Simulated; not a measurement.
# SrTiO3: Zn on a Ti site, part 2 of 3

Aim: put Zn on a Ti site into a supercell of SrTiO3, relax it, and see where its spin, its levels and any extra charge sit.

DFT PBE, scalar-relativistic, plane waves, PAW. The steps go on from the part before.

## 3. Relaxing the defect cell

Atoms within 3.2 Å of the site are nudged at random by about 0.03 Å and given small starting moments, so that symmetry and spin can break.

input.yaml

```yaml
crystal:
  lattice:
    - [5.511, -5.511, 0.0]
    - [5.511, 5.511, 0.0]
    - [0.0, 0.0, 7.796]
  atoms:
    - { symbol: Sr, position: [0.25, 0.25, 0.75] }
    - { symbol: Sr, position: [0.25, 0.75, 0.25] }
    - { symbol: Sr, position: [0.75, 0.25, 0.25] }
    - { symbol: Sr, position: [0.75, 0.75, 0.75] }
    - { symbol: Sr, position: [0.75, 0.25, 0.75] }
    - { symbol: Sr, position: [0.75, 0.75, 0.25] }
    - { symbol: Sr, position: [0.25, 0.25, 0.25] }
    - { symbol: Sr, position: [0.25, 0.75, 0.75] }
    - { symbol: Zn, position: [-0.0015808443, 0.0060771211, -0.001535985], spin: 0.5 }
    - { symbol: Ti, position: [0.0, 0.5, 0.5] }
    - { symbol: Ti, position: [0.5, 0.0, 0.5] }
    - { symbol: Ti, position: [0.5, 0.5, 0.0] }
    - { symbol: Ti, position: [0.5, 0.0, 0.0] }
    - { symbol: Ti, position: [0.5, 0.5, 0.5] }
    - { symbol: Ti, position: [0.0, 0.0, 0.5] }
    - { symbol: Ti, position: [0.0, 0.5, 0.0] }
    - { symbol: O, position: [-0.0016381814, -0.0021434343, 0.2449286788], spin: 0.5 }
    - { symbol: O, position: [0.0, 0.5, 0.75] }
    - { symbol: O, position: [0.5, 0.0, 0.75] }
    - { symbol: O, position: [0.5, 0.5, 0.25] }
    - { symbol: O, position: [0.5, 0.0, 0.25] }
    - { symbol: O, position: [0.5, 0.5, 0.75] }
    - { symbol: O, position: [-0.0027090949, 0.0016607743, 0.749596399], spin: 0.5 }
    - { symbol: O, position: [0.0, 0.5, 0.25] }
    - { symbol: O, position: [0.75, 0.4951, 0.0] }
    - { symbol: O, position: [0.75, 0.9951, 0.5] }
    - { symbol: O, position: [0.25, 0.4951, 0.5] }
    - { symbol: O, position: [0.2478596465, 0.9923356812, 0.005128655], spin: 0.5 }
    - { symbol: O, position: [0.0038143524, 0.2464768356, -0.0006681383], spin: 0.5 }
    - { symbol: O, position: [0.0049, 0.75, 0.5] }
    - { symbol: O, position: [0.5049, 0.25, 0.5] }
    - { symbol: O, position: [0.5049, 0.75, 0.0] }
    - { symbol: O, position: [0.7516590852, 0.0057665918, 0.0071460434], spin: 0.5 }
    - { symbol: O, position: [0.75, 0.5049, 0.5] }
    - { symbol: O, position: [0.25, 0.0049, 0.5] }
    - { symbol: O, position: [0.25, 0.5049, 0.0] }
    - { symbol: O, position: [0.4951, 0.25, 0.0] }
    - { symbol: O, position: [0.4951, 0.75, 0.5] }
    - { symbol: O, position: [0.9951, 0.25, 0.5] }
    - { symbol: O, position: [0.9933800629, 0.7489363108, 0.0026364191], spin: 0.5 }
magnetization:
  spin_polarized: true
basis:
  ecutwfc: 420
  fft_grid_basis: typed
kpoints:
  mp_grid: { grid: [2, 2, 2] }
hamiltonian:
  xc: pbe
  pseudopotentials: { kind: paw }
scf:
  occupations: { method: gaussian, width: 0.05 }
output:
  forces: true
  stress: false
  eigenvalues: false
  bader: false
  write_density: false
  volumetric_format: npy
  populations: true
relax:
  adjacent_minimum: "off"
  max_steps: 30
  f_tol: 0.05
```

Started as:

```
$ dft run input.yaml --threads 4 --pin off --max-ram 10240MiB --backend cpu --events-out ev --progress --plain --runs-dir out
```

The program printed:

```text
settings of this run that can trade accuracy for cost: output.eigenvalues: false. Do not mix this run's numbers with those of runs without the same settings; the input reference describes each key
Warning: RAYON_NUM_THREADS=4 ignored (pool sized by the plan → 4); use --threads N
Engine: dft, x86_64-unknown-linux-gnu
Pseudopotentials: kind: paw
Pseudopotential: Sr, paw, valence charge 10, recommended cutoff 420 eV (normal), Sr.paw
Pseudopotential: Zn, paw, valence charge 12, recommended cutoff 420 eV (normal), Zn.paw
Pseudopotential: Ti, paw, valence charge 12, recommended cutoff 420 eV (normal), Ti.paw
Pseudopotential: O, paw, valence charge 6, recommended cutoff 420 eV (normal), O.paw
Functional definition: PBE
  parameter kappa = 0.804
  parameter beta = 0.06672455060314922
  exchange = pbe_x(kappa = kappa, mu = beta*pi^2/3)
  correlation = pbe_c(beta = beta)
Crystal: 40 atoms, lattice volume = 473.547 Å³
Basis set: ecut = 420 eV, 9171 PW (Γ), exchange–correlation on 108×108×108 points (8 copies of the dense FFT grid, shifted against one another)
Bands: 202, of which v1, the nominal top of the filled ones, is band 160 counted from 1 (159 counted from 0)
Symmetry: 1 space group operations
Space group: P1 (ITA 1), of the structure as read, at distance tolerance 7.8e-5 Å
Magnetic group: BNS 1.1 (UNI 1), of the structure as read, at distance tolerance 7.8e-5 Å
k-points: 8
Non-local potential: Sr, projectors of the file, l = 0: 3, l = 1: 2, l = 2: 2
Non-local potential: Zn, projectors of the file, l = 0: 2, l = 1: 2, l = 2: 3, l = 3: 1
Non-local potential: Ti, projectors of the file, l = 0: 3, l = 1: 2, l = 2: 3, l = 3: 1
Non-local potential: O, projectors of the file, l = 0: 2, l = 1: 2, l = 2: 1
PAW form: soft (Blöchl's): semilocal exchange-correlation on the pseudo side does not see the compensation charge
PAW one-centre angular grid: Sr, 110 points (default); XC on 64 Gauss nodes
PAW one-centre angular grid: Zn, 590 points (default); XC on 64 Gauss nodes
PAW one-centre angular grid: Ti, 590 points (default); XC on 64 Gauss nodes
PAW one-centre angular grid: O, 110 points (default); XC on 64 Gauss nodes
Initial density: superposition of atomic densities (chi_scale 0.1, normalization cell, long waves kept (reshape's long-wave potential 0.02 eV rms))
Starting moments: Σ|m| = 3.5 μB on 7 of 40 sites
Initial wavefunctions: pseudopotential atomic-orbital guess
Functional: x = pbe(κ = 0.804, μ = 0.2195149727645171), c = pbe(β = 0.06672455060314922)
SCF iter   1: F=—  HF=-62844.602528 eV  |F-HF|=—  |Δ(HF+E_count)|=         —  Δρ=3.80e-2 (↑3.80e-2 ↓2.90e-2)  dr2=2.44e1  dr2_m=7.65e-1  M=0.750 μB ∫|m|=1.594 μB  β_m=0.30  ethr=3.10e-3  ⟨swp⟩=7.1  Hψ=15504  notcnv=0  defer=62
Mixer restart at iter 1: flushing history
preconditioner: auto → Kerker (q_TF=auto, 2.556 Å⁻¹)  [metal: Δε(μ)=0.002 eV  Ē_g=12.710 eV  σ=0.050 eV  W_gap=0.02  n_scr=146 (ndim 8)  ℏωp=26.9 eV  f_vac=0.000  D(μ)=10.05/eV (n_scr^D=56)]
spin=Collinear: Kerker preconditioning applied to the charge; magnetization (m = ρ↑ − ρ↓) channel mixes plain (no charge-response kernel on spin).
SCF iter   2: F=—  HF=-62841.200275 eV  |F-HF|=—  |Δ(HF+E_count)|=    3.40e0  Δρ=2.37e-2 (↑2.37e-2 ↓1.99e-2)  dr2=1.05e1  dr2_m=4.50e-1  M=0.750 μB ∫|m|=1.305 μB  β_m=0.51  ethr=3.10e-3  ⟨swp⟩=2.0  Hψ=4723  notcnv=0  defer=530
SCF iter   3: F=—  HF=-62844.950611 eV  |F-HF|=—  |Δ(HF+E_count)|=    3.75e0  Δρ=1.06e-2 (↑8.60e-3 ↓1.06e-2)  dr2=1.95e0  dr2_m=7.24e-2  M=0.750 μB ∫|m|=1.018 μB  β_m=0.71  ethr=3.10e-3  ⟨swp⟩=2.9  Hψ=5340  notcnv=0  defer=548
SCF iter   4: F=—  HF=-62846.141821 eV  |F-HF|=—  |Δ(HF+E_count)|=    1.19e0  Δρ=4.25e-3 (↑4.25e-3 ↓4.16e-3)  dr2=2.76e-1  dr2_m=5.06e-3  M=0.674 μB ∫|m|=0.853 μB  β_m=0.70  ethr=6.10e-4  ⟨swp⟩=3.0  Hψ=6036  notcnv=0  defer=546
SCF iter   5: F=—  HF=-62846.156435 eV  |F-HF|=—  |Δ(HF+E_count)|=         —  Δρ=4.60e-3 (↑3.29e-3 ↓4.60e-3)  dr2=2.09e-1  dr2_m=5.86e-3  M=0.607 μB ∫|m|=0.784 μB  β_m=0.70  ethr=8.63e-5  ⟨swp⟩=2.0  Hψ=4622  notcnv=0  defer=546
Mixer restart at iter 5: flushing history
SCF iter   6: F=—  HF=-62846.201250 eV  |F-HF|=—  |Δ(HF+E_count)|=   4.48e-2  Δρ=5.84e-3 (↑4.06e-3 ↓5.84e-3)  dr2=3.13e-1  dr2_m=4.36e-3  M=0.676 μB ∫|m|=0.823 μB  β_m=0.39  ethr=6.52e-5  ⟨swp⟩=2.7  Hψ=5552  notcnv=0  defer=532
SCF iter   7: F=—  HF=-62846.130001 eV  |F-HF|=—  |Δ(HF+E_count)|=   7.12e-2  Δρ=1.23e-3 (↑1.04e-3 ↓1.23e-3)  dr2=1.97e-2  dr2_m=1.75e-3  M=0.618 μB ∫|m|=0.788 μB  β_m=0.69  ethr=6.52e-5  ⟨swp⟩=2.0  Hψ=4984  notcnv=0  defer=532
SCF iter   8: F=—  HF=-62846.127821 eV  |F-HF|=—  |Δ(HF+E_count)|=   2.18e-3  Δρ=9.64e-4 (↑7.30e-4 ↓9.64e-4)  dr2=1.24e-2  dr2_m=3.20e-4  M=0.633 μB ∫|m|=0.801 μB  β_m=0.78  ethr=6.14e-6  ⟨swp⟩=2.0  Hψ=4492  notcnv=0  defer=546
SCF iter   9: F=—  HF=-62846.127592 eV  |F-HF|=—  |Δ(HF+E_count)|=   2.29e-4  Δρ=3.88e-4 (↑2.38e-4 ↓3.88e-4)  dr2=9.64e-4  dr2_m=9.26e-5  M=0.647 μB ∫|m|=0.820 μB  β_m=0.86  ethr=3.88e-6  ⟨swp⟩=2.0  Hψ=4492  notcnv=0  defer=546
SCF iter  10: F=—  HF=-62846.127935 eV  |F-HF|=—  |Δ(HF+E_count)|=   3.43e-4  Δρ=2.80e-4 (↑2.07e-4 ↓2.80e-4)  dr2=8.32e-4  dr2_m=1.81e-5  M=0.649 μB ∫|m|=0.823 μB  β_m=0.93  ethr=3.01e-7  ⟨swp⟩=2.0  Hψ=4918  notcnv=0  defer=546
SCF iter  11: F=—  HF=-62846.127853 eV  |F-HF|=—  |Δ(HF+E_count)|=   8.17e-5  Δρ=2.20e-4 (↑6.42e-5 ↓2.20e-4)  dr2=2.90e-4  dr2_m=3.47e-5  M=0.651 μB ∫|m|=0.829 μB  β_m=0.80  ethr=2.60e-7  ⟨swp⟩=2.2  Hψ=3895  notcnv=0  defer=546
SCF iter  12: F=—  HF=-62846.127824 eV  |F-HF|=—  |Δ(HF+E_count)|=   2.94e-5  Δρ=1.56e-4 (↑3.35e-5 ↓1.56e-4)  dr2=1.35e-4  dr2_m=2.16e-5  M=0.651 μB ∫|m|=0.829 μB  β_m=0.69  ethr=9.06e-8  ⟨swp⟩=2.0  Hψ=3384  notcnv=0  defer=546
SCF iter  13: F=—  HF=-62846.127815 eV  |F-HF|=—  |Δ(HF+E_count)|=   8.29e-6  Δρ=1.12e-4 (↑2.08e-5 ↓1.12e-4)  dr2=7.33e-5  dr2_m=1.16e-5  M=0.651 μB ∫|m|=0.829 μB  β_m=0.85  ethr=4.22e-8  ⟨swp⟩=1.1  Hψ=3233  notcnv=0  defer=546
SCF iter  14: F=—  HF=-62846.127807 eV  |F-HF|=—  |Δ(HF+E_count)|=   8.28e-6  Δρ=4.10e-5 (↑1.06e-5 ↓4.10e-5)  dr2=1.54e-5  dr2_m=1.35e-6  M=0.650 μB ∫|m|=0.828 μB  β_m=0.72  ethr=2.29e-8  ⟨swp⟩=2.0  Hψ=4331  notcnv=0  defer=546
SCF iter  15: F=-62846.127803 eV  HF=-62846.127805 eV  |F-HF|=1.54e-6  |Δ(HF+E_count)|=   2.23e-6  Δρ=7.15e-6 (↑6.36e-6 ↓7.15e-6)  dr2=1.76e-6  dr2_m=2.20e-8  M=0.650 μB ∫|m|=0.827 μB  ethr=4.82e-9  ⟨swp⟩=1.3  Hψ=7814  notcnv=0
SCF 1 converged in 15 iterations: F = -62846.127803 eV  dr2 = 1.76e-6
relax step   1: F+E_penalty+E_count = -62846.12780315 eV  Δ(F+E_penalty+E_count) = +0.000e0 eV  max|allowed force component| = 2.126e0 eV/Å  Δτ_max = 0.0000 Å  (15 SCF iters, dr2 threshold 6.25e-5 eV, accepted)
[... 30 lines left out ...]
relax step   2: F+E_penalty+E_count = -62846.37673131 eV  Δ(F+E_penalty+E_count) = -2.489e-1 eV  max|allowed force component| = 8.264e-1 eV/Å  Δτ_max = 0.1217 Å  (18 SCF iters, dr2 threshold 1.00e-4 eV, accepted)
[... 28 lines left out ...]
relax step   3: F+E_penalty+E_count = -62846.54152273 eV  Δ(F+E_penalty+E_count) = -1.648e-1 eV  max|allowed force component| = 3.874e-1 eV/Å  Δτ_max = 0.1516 Å  (19 SCF iters, dr2 threshold 4.27e-5 eV, accepted)
[... 24 lines left out ...]
relax step   4: F+E_penalty+E_count = -62846.57711088 eV  Δ(F+E_penalty+E_count) = -3.559e-2 eV  max|allowed force component| = 4.077e-2 eV/Å  Δτ_max = 0.0420 Å  (16 SCF iters, dr2 threshold 2.27e-5 eV, accepted)
[... 15 lines left out ...]
relax step   5: F+E_penalty+E_count = -62846.57711183 eV  Δ(F+E_penalty+E_count) = -9.534e-7 eV  max|allowed force component| = 4.077e-2 eV/Å  Δτ_max = 0.0000 Å  (7 SCF iters, accepted)
SCF converged after 7 iterations
Magnetization: 0.5921 μB (160.2961 up, 159.7039 down)
Absolute magnetization: 0.7572 μB (∫|ρ↑−ρ↓|, with the PAW one-centre terms)
Spin contamination: 0.0015 ħ² per cell (⟨S²⟩ above its minimum at these occupations)
Per-site moments (μB) at R_I (Å): [(-0.0005002980920784161, 1.0815050326707552), (-0.0004994637379742193, 1.0817174673515442), (-0.0005025596448769027, 1.0823151469519625), (-0.000501416176621737, 1.0826809764132663), (-0.0005002259560707169, 1.081942952519655), (-0.000501026961682766, 1.081382024663856), (-0.0005015016399948491, 1.0827422194623388), (-0.0005020320202761579, 1.0823030486477978), (-0.001428698136716965, 0.8243970233266052), (-0.004910888459788007, 0.8000132438519993), (-0.004915078918445138, 0.7998794308061773), (-0.006099078608190164, 0.8014490491728758), (-0.005427179309429327, 0.7842148661695727), (-0.004998033702287937, 0.8036080047978099), (-0.004381008597541455, 0.7833410210190477), (-0.0054207559589365285, 0.7840022898898694), (0.027527003496747852, 0.783533230638962), (0.032729982923953446, 0.800369535576615), (0.03279564337109817, 0.7998794308061773), (0.03440344191657762, 0.8036603277487979), (0.032776998652947746, 0.8003956046587823), (0.03439239285594219, 0.8036080047978099), (0.027487853451779787, 0.7833410210190477), (0.032762029787224936, 0.8000132438519993), (0.02684405881924436, 0.801468277149166), (0.01784619108200597, 0.8043389162368028), (0.01834282489022465, 0.8073089177598056), (0.02183425003863732, 0.7843089776629071), (0.021873788479237266, 0.7845204615910516), (0.017852764355691685, 0.8043688313204436), (0.018412951770249236, 0.8074453186324728), (0.02687210635456429, 0.801551410031439), (0.02182179394619203, 0.7842148661695727), (0.01837434176015417, 0.8080148446952827), (0.01782674382859763, 0.803941469510067), (0.026857901096347923, 0.8014827640492548), (0.026879764383941844, 0.8014490491728758), (0.018377803778630693, 0.8078876906481091), (0.017789984283153183, 0.8040035053462303), (0.021774691437008054, 0.7840022898898694)]
Free energy (F): -62846.577112 eV
Harris-Foulkes:  -62846.577112 eV  (|F-HF|=9.60e-10)
Internal energy: -62846.556553 eV  (E = F + TS)
E sigma→0 (E₀):  -62846.566833 eV
Entropy (-TS):   -0.020558 eV (-0.514 meV/atom)
Fermi energy:    9.785807 eV
--- Per-component energies (eV) ---
  E_band       = -1408.511050
  E_kinetic    = 8247.107472
  E_local      = -19788.102769  (includes V_loc(G=0)·N_el)
  E_nonlocal   = 3398.777904
  E_hartree    = 6991.884973
  E_xc         = -4011.059187
  E_vxc        = -4507.732393  (∫ρ·V_xc dr)
  E_paw        = -34491.548165  (= ΣΔE_a)
  E_vpaw       = -2742.390575  (= ΣTr[D̂ρ^β])
  E_aug_tail   = 0.059629  (compensation charges beyond the density's cutoff)
  E_ewald      = -23193.676409
  E_smearing   = -0.020558  (= −TS)
  E_closure    = 0.000000  (closes the sum)
  Σ components = -62846.577112   (vs F -62846.577112, Δ=0.00e0)
--- Forces (eV/Å), atoms counted from 1 ---
  atom   1  Sr     0.01623088    -0.00799647     0.00097514
  atom   2  Sr    -0.00677552    -0.01554812    -0.00269860
  atom   3  Sr     0.00665446     0.01729245    -0.00169657
  atom   4  Sr    -0.01354621     0.00661330     0.00496429
  atom   5  Sr     0.00426517     0.01777609     0.00147883
  atom   6  Sr    -0.01646856     0.00316086    -0.00185933
  atom   7  Sr     0.01663254    -0.00325051    -0.00094039
  atom   8  Sr    -0.00377768    -0.01222235     0.00333806
  atom   9  Zn    -0.00588099    -0.00512287    -0.00387717
  atom  10  Ti    -0.00041292     0.00232208    -0.00152170
  atom  11  Ti     0.00140216     0.00211916    -0.00123385
  atom  12  Ti    -0.00254741    -0.00204795     0.00210087
  atom  13  Ti    -0.00014157     0.00273063    -0.00186637
  atom  14  Ti    -0.00198583    -0.00357059    -0.00128286
  atom  15  Ti     0.00086990    -0.00158030    -0.00264111
  atom  16  Ti    -0.00474563    -0.00379759     0.00376575
  atom  17  O      0.00017301    -0.00067341    -0.04024888
  atom  18  O      0.00011967    -0.00057201     0.00144174
  atom  19  O     -0.00082306    -0.00006222     0.00692698
  atom  20  O      0.00099157    -0.00010671     0.00708248
  atom  21  O      0.00003224    -0.00086079    -0.00631772
  atom  22  O      0.00107381     0.00021931    -0.00800850
  atom  23  O      0.00055987    -0.00128285     0.04077100
  atom  24  O      0.00122386     0.00137635    -0.00459290
  atom  25  O      0.00658502    -0.00775658     0.00020488
  atom  26  O      0.00970950     0.00058512    -0.00074212
  atom  27  O     -0.00393601     0.00446635     0.00115522
  atom  28  O     -0.02411375     0.02546047    -0.00025263
  atom  29  O     -0.02282793    -0.02156130     0.00010361
  atom  30  O     -0.00262290     0.00794246     0.00150445
  atom  31  O     -0.00063187    -0.00593474    -0.00053153
  atom  32  O      0.00699339     0.00561423     0.00152375
  atom  33  O      0.02362425    -0.02505163     0.00005621
  atom  34  O      0.00678508    -0.00125541    -0.00073495
  atom  35  O     -0.01109085     0.00007410    -0.00006370
  atom  36  O     -0.00663462     0.00637985    -0.00033773
  atom  37  O     -0.00633867    -0.00634151     0.00204518
  atom  38  O      0.00204987     0.00421341    -0.00028823
  atom  39  O      0.00216793    -0.00899995     0.00196781
  atom  40  O      0.02715198     0.02724729     0.00032847
  max |Σ_I F_I| component: 5.82e-6 eV/Å
--- Relaxed structure (5 steps of the walk, 5 accepted, 0 SCFs on fresh bases) ---
  F+E_penalty+E_count = -62846.57711183 eV   max|allowed force component| = 4.077e-2 eV/Å
  atoms:
    - { symbol: Sr, position: [0.24666518732207013, 0.24729812404060583, 0.7530031008660338] }
    - { symbol: Sr, position: [0.24704529563987293, 0.7530486916365686, 0.24739553639059753] }
    - { symbol: Sr, position: [0.7524980809944317, 0.2468944437337255, 0.24734012249897985] }
    - { symbol: Sr, position: [0.7527968865078724, 0.7526595869939784, 0.7529726095121227] }
    - { symbol: Sr, position: [0.7525289963457209, 0.24690394937125099, 0.753017306760232] }
    - { symbol: Sr, position: [0.7527736537725994, 0.7527146949063678, 0.24740669082706127] }
    - { symbol: Sr, position: [0.24672456391722106, 0.24714820709882904, 0.2472713237079886] }
    - { symbol: Sr, position: [0.24706861800735325, 0.7529401092046736, 0.753007687639343] }
    - { symbol: Zn, position: [-0.00021471708973887785, 6.723961456145768e-5, 0.00023449184502765335] }
    - { symbol: Ti, position: [-0.00029464443662741147, 0.4999263045260208, 0.5001366834027491] }
    - { symbol: Ti, position: [0.49971921778838346, -6.494984831773021e-5, 0.5002530092775476] }
    - { symbol: Ti, position: [0.4997728215165389, 0.4999840849472543, 0.00016337221346155286] }
    - { symbol: Ti, position: [0.49979858398137855, -4.091415000692655e-5, 0.00021751651667427033] }
    - { symbol: Ti, position: [0.4996839751294309, 0.4999085999416381, 0.5001734798116048] }
    - { symbol: Ti, position: [-0.0002743916521597819, -5.580706726269684e-5, 0.5002357950897423] }
    - { symbol: Ti, position: [-0.00022964027954910926, 0.5000763381057052, 0.00014607623972172403] }
    - { symbol: O, position: [2.8175116109630906e-5, 6.0356357631308346e-5, 0.2565886915750494] }
    - { symbol: O, position: [0.00043644141744064724, 0.5000545671619891, 0.7490183098052302] }
    - { symbol: O, position: [0.5000709823737166, -2.1086840886808123e-5, 0.7489830865295289] }
    - { symbol: O, position: [0.5004280285608121, 0.4999920958833862, 0.2502685641729976] }
    - { symbol: O, position: [0.49950967599639035, 3.716643757623039e-5, 0.2513622793504663] }
    - { symbol: O, position: [0.4990999889702673, 0.5000171580318289, 0.7500625405116799] }
    - { symbol: O, position: [-0.0005367669940344258, -8.259751420165178e-5, 0.7438232018808406] }
    - { symbol: O, position: [-0.0008433796891051115, 0.4998943848636912, 0.25136535010395145] }
    - { symbol: O, position: [0.748603652879899, 0.48475915022237526, -0.0004617105300264763] }
    - { symbol: O, position: [0.7486406266281772, 0.9747753993961131, 0.49994521335880987] }
    - { symbol: O, position: [0.2498952754723165, 0.4741540780350333, 0.49954523353247116] }
    - { symbol: O, position: [0.25633362056815384, 0.9844352393416766, -7.232768447370046e-5] }
    - { symbol: O, position: [0.015318992659122135, 0.2565468693777436, 0.00011702980937564289] }
    - { symbol: O, position: [0.025005139381878705, 0.7488430486482236, 0.5000897836166709] }
    - { symbol: O, position: [0.5255433609697792, 0.2500872922365369, 0.5002087943984775] }
    - { symbol: O, position: [0.5150332743090416, 0.7488394283695461, 0.0001141443521336567] }
    - { symbol: O, position: [0.7432308839545199, 0.01553552687724008, 0.00048181612821133715] }
    - { symbol: O, position: [0.7496982304893731, 0.5257017928634129, 0.5008243111525883] }
    - { symbol: O, position: [0.25093139266395836, 0.025187800355161452, 0.5004594669369433] }
    - { symbol: O, position: [0.25094209432338943, 0.5152826615421356, 0.0008278220342877545] }
    - { symbol: O, position: [0.4845067907737025, 0.25116099106903533, 8.277324547024809e-5] }
    - { symbol: O, position: [0.4740214673533086, 0.7498885315708805, 0.5001358368563513] }
    - { symbol: O, position: [0.9745832938698906, 0.25110579103273656, 0.5002420834668122] }
    - { symbol: O, position: [0.9842412968870939, 0.743445532125542, 0.0002449747972637236] }
--- Löwdin populations: 40 sites ---
  site symbol       q [e]    m [muB]
     0     Sr      8.2727    -0.0008
     1     Sr      8.2727    -0.0008
     2     Sr      8.2727    -0.0008
     3     Sr      8.2727    -0.0008
     4     Sr      8.2727    -0.0008
     5     Sr      8.2727    -0.0008
     6     Sr      8.2727    -0.0008
     7     Sr      8.2727    -0.0008
     8     Zn     10.3835    -0.0016
     9     Ti     10.8016    -0.0099
    10     Ti     10.8017    -0.0100
    11     Ti     10.8052    -0.0124
    12     Ti     10.8290    -0.0113
    13     Ti     10.7903    -0.0101
    14     Ti     10.8257    -0.0091
    15     Ti     10.8290    -0.0113
    16      O      6.9509     0.0319
    17      O      6.8516     0.0379
    18      O      6.8512     0.0380
    19      O      6.8467     0.0398
    20      O      6.8517     0.0380
    21      O      6.8467     0.0398
    22      O      6.9505     0.0319
    23      O      6.8513     0.0380
    24      O      6.8571     0.0312
    25      O      6.8666     0.0208
    26      O      6.8629     0.0213
    27      O      6.9552     0.0254
    28      O      6.9556     0.0254
    29      O      6.8667     0.0208
    30      O      6.8628     0.0214
    31      O      6.8570     0.0312
    32      O      6.9550     0.0254
    33      O      6.8631     0.0213
    34      O      6.8665     0.0208
    35      O      6.8571     0.0312
    36      O      6.8572     0.0312
    37      O      6.8631     0.0213
    38      O      6.8664     0.0207
    39      O      6.9546     0.0253
  spilling = 0.008078 (of n_electrons = 320.000000)
settings of this run that can trade accuracy for cost: output.eigenvalues: false. Do not mix this run's numbers with those of runs without the same settings; the input reference describes each key
```

Run time: 4.2 min. Hardware: 4 threads of AMD EPYC 7R13 (Zen 3), shared host; peak memory 2.9 GiB.

```tsv
step	energy from step 1 (eV)	largest force component (eV/Å)
1	0.000	2.126
2	-0.249	0.826
3	-0.414	0.387
4	-0.449	0.041
5	-0.449	0.041
```

(Continued in part 3 of 3.)
